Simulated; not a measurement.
# C₂H₈NO₂Y: one molecule under many settings

How do the results and run time of C₂H₈NO₂Y respond when the settings are drawn wide?

Method: the settings change from run to run; program: unnamed code, Gaussian basis.

## 1. The geometry

The geometry comes from an earlier relaxation with PBE0-D4 in a triple-zeta def2 set; it is a stationary point, not always the lowest conformer. Y takes a core potential in def2 sets; no spin-orbit term is included.

SMILES `C[O][Y]([NH2])[O]C`, 14 atoms, charge 0, spin multiplicity 1.

Atoms are counted from 1 here; the program's logs count them from 0.

Bond lengths: C1–O2 1.384 Å, C1–H7 1.098 Å, C1–H8 1.098 Å, C1–H9 1.099 Å, O2–Y3 2.031 Å, Y3–N4 2.155 Å, Y3–O5 2.031 Å, N4–H10 1.013 Å, N4–H11 1.013 Å, O5–C6 1.384 Å, C6–H12 1.098 Å, C6–H13 1.098 Å, C6–H14 1.099 Å. Angles: O2–C1–H7 111.4°, O2–C1–H8 111.3°, O2–C1–H9 111.7°, H7–C1–H8 107.3°, H7–C1–H9 107.5°, H8–C1–H9 107.4°, C1–O2–Y3 175.2°, O2–Y3–N4 117.0°, O2–Y3–O5 125.8°, N4–Y3–O5 117.1°, Y3–N4–H10 127.0°, Y3–N4–H11 127.0°, H10–N4–H11 106.1°, Y3–O5–C6 176.2°, O5–C6–H12 111.5°, O5–C6–H13 111.4°, O5–C6–H14 111.5°, H12–C6–H13 107.4° and more.

## 2. rPW86-PBE/def2-TZVPP

This run has charge -1, multiplicity 2, high accuracy.

in.yaml

```yaml
crystal:
  periodic: [false, false, false]
  atoms:
    - {symbol: C, position_ang: [-2.751607, 1.546383, -0.221622]}
    - {symbol: O, position_ang: [-1.725760, 0.632045, -0.053818]}
    - {symbol: Y, position_ang: [-0.111568, -0.582754, 0.155273]}
    - {symbol: N, position_ang: [-0.493517, -2.637111, 0.680857]}
    - {symbol: O, position_ang: [1.828391, -0.036149, -0.094897]}
    - {symbol: C, position_ang: [3.121014, 0.420918, -0.286206]}
    - {symbol: H, position_ang: [-3.464885, 1.504908, 0.612618]}
    - {symbol: H, position_ang: [-3.315905, 1.349275, -1.143120]}
    - {symbol: H, position_ang: [-2.373115, 2.576163, -0.281637]}
    - {symbol: H, position_ang: [-1.396972, -3.067751, 0.838335]}
    - {symbol: H, position_ang: [0.194004, -3.367938, 0.821390]}
    - {symbol: H, position_ang: [3.299028, 0.696775, -1.334491]}
    - {symbol: H, position_ang: [3.861618, -0.344522, -0.017553]}
    - {symbol: H, position_ang: [3.329275, 1.309757, 0.324882]}
basis:
  gaussian: {orbitals: def2-TZVPP}
total_charge: -1
magnetization: {spin_polarized: true, initial_magnetization: 1}
hamiltonian: {xc: {name: rPW86-PBE}}
accuracy: high
```

Launch:

```bash
$ dft run in.yaml --threads 4 --pin off --events-out ev --progress --plain --max-ram 11315MiB
```

The log of the run:

```text
Functional definition: rPW86-PBE
  name "rPW86-PBE"
  cite "Murray, Lee & Langreth, J. Chem. Theory Comput. 5, 2754 (2009) doi:10.1021/ct900365q"
  cite "Perdew, Burke & Ernzerhof, Phys. Rev. Lett. 77, 3865 (1996) doi:10.1103/PhysRevLett.77.3865"
  parent pbe
  exchange = rpw86_x
  correlation = pbe_c
5780 factors; integrals over basis functions are off by at most 1.2e-7 eV
mean field evaluation 1: about -8837.6099 eV, gradient 7.0e1 eV
mean field evaluation 2: about -8677.4140 eV, gradient 1.7e2 eV
mean field evaluation 4: about -8855.6193 eV, gradient 1.9e1 eV
mean field evaluation 8: about -8857.1375 eV, gradient 6.8e-1 eV
mean field evaluation 16: about -8857.1363 eV, gradient 9.1e-4 eV
mean field evaluation 32: about -8857.1363 eV, gradient 8.4e-8 eV
mean field -8857.13631757 eV, -325.4937560882 hartree, gradient 8.3e-8 eV, S^2 0.751408; 3 other end points of the search recorded, 0 dependent functions left out
reference -8857.13633879 eV, -325.4937568680 hartree; 28, 27 occupied and 295, 296 virtual orbitals, 5780 factors
Total energy: -8857.13633879 eV, -325.4937568680 hartree
```

It took 96 s on 4 threads of Arm Neoverse V1, shared host; peak memory 3.5 GiB.

⟨S²⟩ 0.751.

## 3. HF/ANO-RCC-VTZP

This run has relativity set to scalar.

in.yaml: that of step 2 with these lines changed.

```diff
@@ -18,6 +18,4 @@
 basis:
-  gaussian: {orbitals: def2-TZVPP}
-total_charge: -1
-magnetization: {spin_polarized: true, initial_magnetization: 1}
-hamiltonian: {xc: {name: rPW86-PBE}}
-accuracy: high
+  gaussian: {orbitals: ANO-RCC-VTZP}
+hamiltonian: {xc: {name: HF}, pseudopotentials: {relativity: scalar}}
+output: {forces: true}
```

Launched as before.

The log of the run, shortened:

```text
Functional definition: HF
  name "HF"
  cite "Fock, Z. Phys. 61, 126 (1930) doi:10.1007/BF01340294"
  parent pbe
[...]
2870 factors; their error is unknown
[...]
mean field -99810.13031468 eV, -3667.9546353283 hartree, gradient 1.7e-5 eV, S^2 0.000000; 0 other end points of the search recorded, 0 dependent functions left out
[...]
reference -99810.13031468 eV, -3667.9546353283 hartree; 41, 41 occupied and 289, 289 virtual orbitals, 2870 factors
Total energy: -99810.13031468 eV, -3667.9546353283 hartree
Relativity: scalar
Atom 0 at    -2.751607     1.546383    -0.221622 Å, force    -0.056251    -0.008308    -0.002439 eV/Å
Atom 1 at    -1.725760     0.632045    -0.053818 Å, force    -0.502502     0.520769    -0.096088 eV/Å
Atom 2 at    -0.111568    -0.582754     0.155273 Å, force     0.016365     0.095305    -0.024804 eV/Å
[...]
Atom 4 at     1.828391    -0.036149    -0.094897 Å, force     0.664571     0.278433    -0.106982 eV/Å
Atom 5 at     3.121014     0.420918    -0.286206 Å, force     0.042704    -0.001420    -0.005908 eV/Å
Atom 6 at    -3.464885     1.504908     0.612618 Å, force     0.263528     0.002307    -0.277682 eV/Å
Atom 7 at    -3.315905     1.349275    -1.143120 Å, force     0.209261     0.054802     0.312112 eV/Å
Atom 8 at    -2.373115     2.576163    -0.281637 Å, force    -0.101026    -0.371633     0.025983 eV/Å
Atom 9 at    -1.396972    -3.067751     0.838335 Å, force     0.572868     0.217703    -0.087013 eV/Å
Atom 10 at     0.194004    -3.367938     0.821390 Å, force    -0.456499     0.412107    -0.076402 eV/Å
Atom 11 at     3.299028     0.696775    -1.334491 Å, force    -0.083976    -0.104136     0.354936 eV/Å
Atom 12 at     3.861618    -0.344522    -0.017553 Å, force    -0.280840     0.252476    -0.086545 eV/Å
Atom 13 at     3.329275     1.309757     0.324882 Å, force    -0.096438    -0.310478    -0.198148 eV/Å
Dipole moment:     0.014695     0.066681    -0.014041 e Å
```

It took 21 s on 4 threads of Arm Neoverse V1, shared host; peak memory 1.5 GiB.

Largest force 1.089 eV/Å, dipole 0.33 D.

## 4. wB97M-V/ANO-RCC-VTZP

in.yaml: that of step 3 with these lines changed.

```diff
@@ -19,3 +19,2 @@
   gaussian: {orbitals: ANO-RCC-VTZP}
-hamiltonian: {xc: {name: HF}, pseudopotentials: {relativity: scalar}}
-output: {forces: true}
+hamiltonian: {xc: {name: wB97M-V}}
```

Same command.

The log of the run, shortened:

```text
Functional definition: wB97M-V
  name "wB97M-V"
  cite "Mardirossian & Head-Gordon, J. Chem. Phys. 144, 214110 (2016) doi:10.1063/1.4952647"
  cite "Becke, J. Chem. Phys. 107, 8554 (1997) doi:10.1063/1.475007"
  cite "Vydrov & Van Voorhis, J. Chem. Phys. 133, 244103 (2010) doi:10.1063/1.3521275"
  # Of w^i u^j: cxij and so on, Table III.
[...]
  gx(w, u) = 1 - cx + cx01*u + cx10*w
  gss(w, u) = css00 + css04*u^4 + css10*w + css20*w^2 + css43*w^4*u^3
  gos(w, u) = cos00 + cos10*w + (cos20 + cos21*u)*w^2 + (cos60 + cos61*u)*w^6
[...]
      + integral(e_c_pw_mod_opposite_spin*gos(b97_w_opposite, b97_u_opposite)) + vv10(b, c)
2242 factors; their error is unknown
581 factors; integrals over basis functions are off by at most 1.7e-5 eV
[...]
mean field -99900.01418722 eV, -3671.2578067186 hartree, gradient 8.5e-5 eV, S^2 0.000000; 0 other end points of the search recorded, 0 dependent functions left out
reference -99900.01434252 eV, -3671.2578124257 hartree; 41, 41 occupied and 289, 289 virtual orbitals, 2242 factors
Total energy: -99900.01434252 eV, -3671.2578124257 hartree
Relativity: scalar
```

Run time: 49 s. Hardware: 4 threads of Arm Neoverse V1, shared host; peak memory 1.7 GiB.

## 5. PBE-QIDH/def2-TZVP

Set apart from the defaults: charge -1, multiplicity 2.

in.yaml: that of step 4 with these lines changed.

```diff
@@ -18,3 +18,6 @@
 basis:
-  gaussian: {orbitals: ANO-RCC-VTZP}
-hamiltonian: {xc: {name: wB97M-V}}
+  gaussian: {orbitals: def2-TZVP}
+total_charge: -1
+magnetization: {spin_polarized: true, initial_magnetization: 1}
+hamiltonian: {xc: {name: PBE-QIDH}}
+output: {forces: true}
```

Launched as before.

The log of the run, shortened:

```text
Functional definition: PBE-QIDH
  name "PBE-QIDH"
  cite "Brémond, Sancho-García, Pérez-Jiménez & Adamo, J. Chem. Phys. 141, 031101 (2014) doi:10.1063/1.4890314"
  cite "Perdew, Burke & Ernzerhof, Phys. Rev. Lett. 77, 3865 (1996) doi:10.1103/PhysRevLett.77.3865"
[...]
1756 factors; integrals over basis functions are off by at most 1.2e-3 eV
[...]
mean field -8813.30047770 eV, -323.8828186857 hartree, gradient 7.4e-6 eV, S^2 0.753260; 2 other end points of the search recorded, 0 dependent functions left out
5 core orbitals not correlated: weight in the atoms' cores, before any rotation towards them, 1.000 or more for the frozen orbitals, at most 0.000 for the correlated occupied ones
reference -8813.30050614 eV, -323.8828197310 hartree; 23, 22 occupied and 215, 216 virtual orbitals, 1756 factors
second order -39.44970538 eV of doubles, -0.00000000 eV of singles
[...]
Atom 4 at     1.828391    -0.036149    -0.094897 Å, force     1.292775     0.392502    -0.177036 eV/Å
Atom 5 at     3.121014     0.420918    -0.286206 Å, force    -0.650945    -0.210591     0.083524 eV/Å
Atom 6 at    -3.464885     1.504908     0.612618 Å, force     0.004796     0.050151    -0.038965 eV/Å
Atom 7 at    -3.315905     1.349275    -1.143120 Å, force    -0.002259     0.049647     0.033813 eV/Å
Atom 8 at    -2.373115     2.576163    -0.281637 Å, force    -0.059107    -0.029422     0.003822 eV/Å
Atom 9 at    -1.396972    -3.067751     0.838335 Å, force     0.099924     0.054207    -0.019442 eV/Å
Atom 10 at     0.194004    -3.367938     0.821390 Å, force    -0.073750     0.087056    -0.017653 eV/Å
Atom 11 at     3.299028     0.696775    -1.334491 Å, force     0.036021    -0.009501     0.046165 eV/Å
Atom 12 at     3.861618    -0.344522    -0.017553 Å, force     0.017114     0.059080    -0.017554 eV/Å
Atom 13 at     3.329275     1.309757     0.324882 Å, force     0.035653    -0.041451    -0.028077 eV/Å
Dipole moment:     0.044533     0.227408    -0.066184 e Å
```

Run time: 50 s. Hardware: 4 threads of Arm Neoverse V1, shared host; peak memory 1.3 GiB.

Largest force 1.363 eV/Å, ⟨S²⟩ 0.753.

## 6. LC-wPBE/STO-3G

This run has high accuracy, the search for lower states set to off.

in.yaml: that of step 5 with these lines changed.

```diff
@@ -18,6 +18,5 @@
 basis:
-  gaussian: {orbitals: def2-TZVP}
-total_charge: -1
-magnetization: {spin_polarized: true, initial_magnetization: 1}
-hamiltonian: {xc: {name: PBE-QIDH}}
-output: {forces: true}
+  gaussian: {orbitals: STO-3G}
+hamiltonian: {xc: {name: LC-wPBE}}
+accuracy: high
+scf: {lower_state_search: off}
```

The command is unchanged.

The log of the run, shortened:

```text
Functional definition: LC-wPBE
  name "LC-wPBE"
  cite "Vydrov & Scuseria, J. Chem. Phys. 125, 234109 (2006) doi:10.1063/1.2409292"
  cite "Heyd & Scuseria, J. Chem. Phys. 120, 7274 (2004) doi:10.1063/1.1668634"
  cite "Ernzerhof & Perdew, J. Chem. Phys. 109, 3313 (1998) doi:10.1063/1.476928"
  cite "Perdew, Burke & Ernzerhof, Phys. Rev. Lett. 77, 3865 (1996) doi:10.1103/PhysRevLett.77.3865"
  parent pbe
[...]
1237 factors; integrals over basis functions are off by at most 7.8e-9 eV
527 factors; integrals over basis functions are off by at most 5.3e-9 eV
[...]
mean field -97445.83979829 eV, -3581.0685614248 hartree, gradient 3.2e-8 eV, S^2 0.000000; 0 other end points of the search recorded, 0 dependent functions left out
reference -97445.83979829 eV, -3581.0685614248 hartree; 41, 41 occupied and 19, 19 virtual orbitals, 1237 factors
Total energy: -97445.83979829 eV, -3581.0685614248 hartree
Checks for a lower state left out: stability, starts, cluster_reference, orbital_swaps, neighbouring_geometries, increment
```

Wall time 2.4 s (4 threads of Arm Neoverse V1, shared host).

## 7. All runs side by side

```tsv
level	charge	multiplicity	geometry	functions	energy (eV)	time
rPW86-PBE/def2-TZVPP	-1	2	relaxed	323	-8857.136	96 s
HF/ANO-RCC-VTZP	0	1	relaxed	330	-99810.130	21 s
wB97M-V/ANO-RCC-VTZP	0	1	relaxed	330	-99900.014	49 s
PBE-QIDH/def2-TZVP	-1	2	relaxed	243	-8826.450	50 s
LC-wPBE/STO-3G	0	1	relaxed	60	-97445.840	2.4 s
```

## 8. Summary of results

| quantity | value |
| --- | --- |
| runs | 5 |
| quickest | LC-wPBE/STO-3G, 2.4 s |
| slowest | rPW86-PBE/def2-TZVPP, 96 s |
| spread of total energies, same state and geometry | 2454.2 eV |

rPW86-PBE/def2-TZVPP took 40 times as long as LC-wPBE/STO-3G. The jobs differ in tasks and options as well as level. Total energies at one charge and spin differ by 2454 eV between levels, so only differences within one level mean anything. Some of these runs are scalar-relativistic and others not, which shifts the totals of all-electron atoms past neon by several eV an atom and more; core potentials, where a basis has them, take the core out of the total altogether. At the PBE0-D4/def2-TZVP geometry and in the same state, the sound runs without point charges leave forces up to 1.09 eV/Å (HF/ANO-RCC-VTZP).
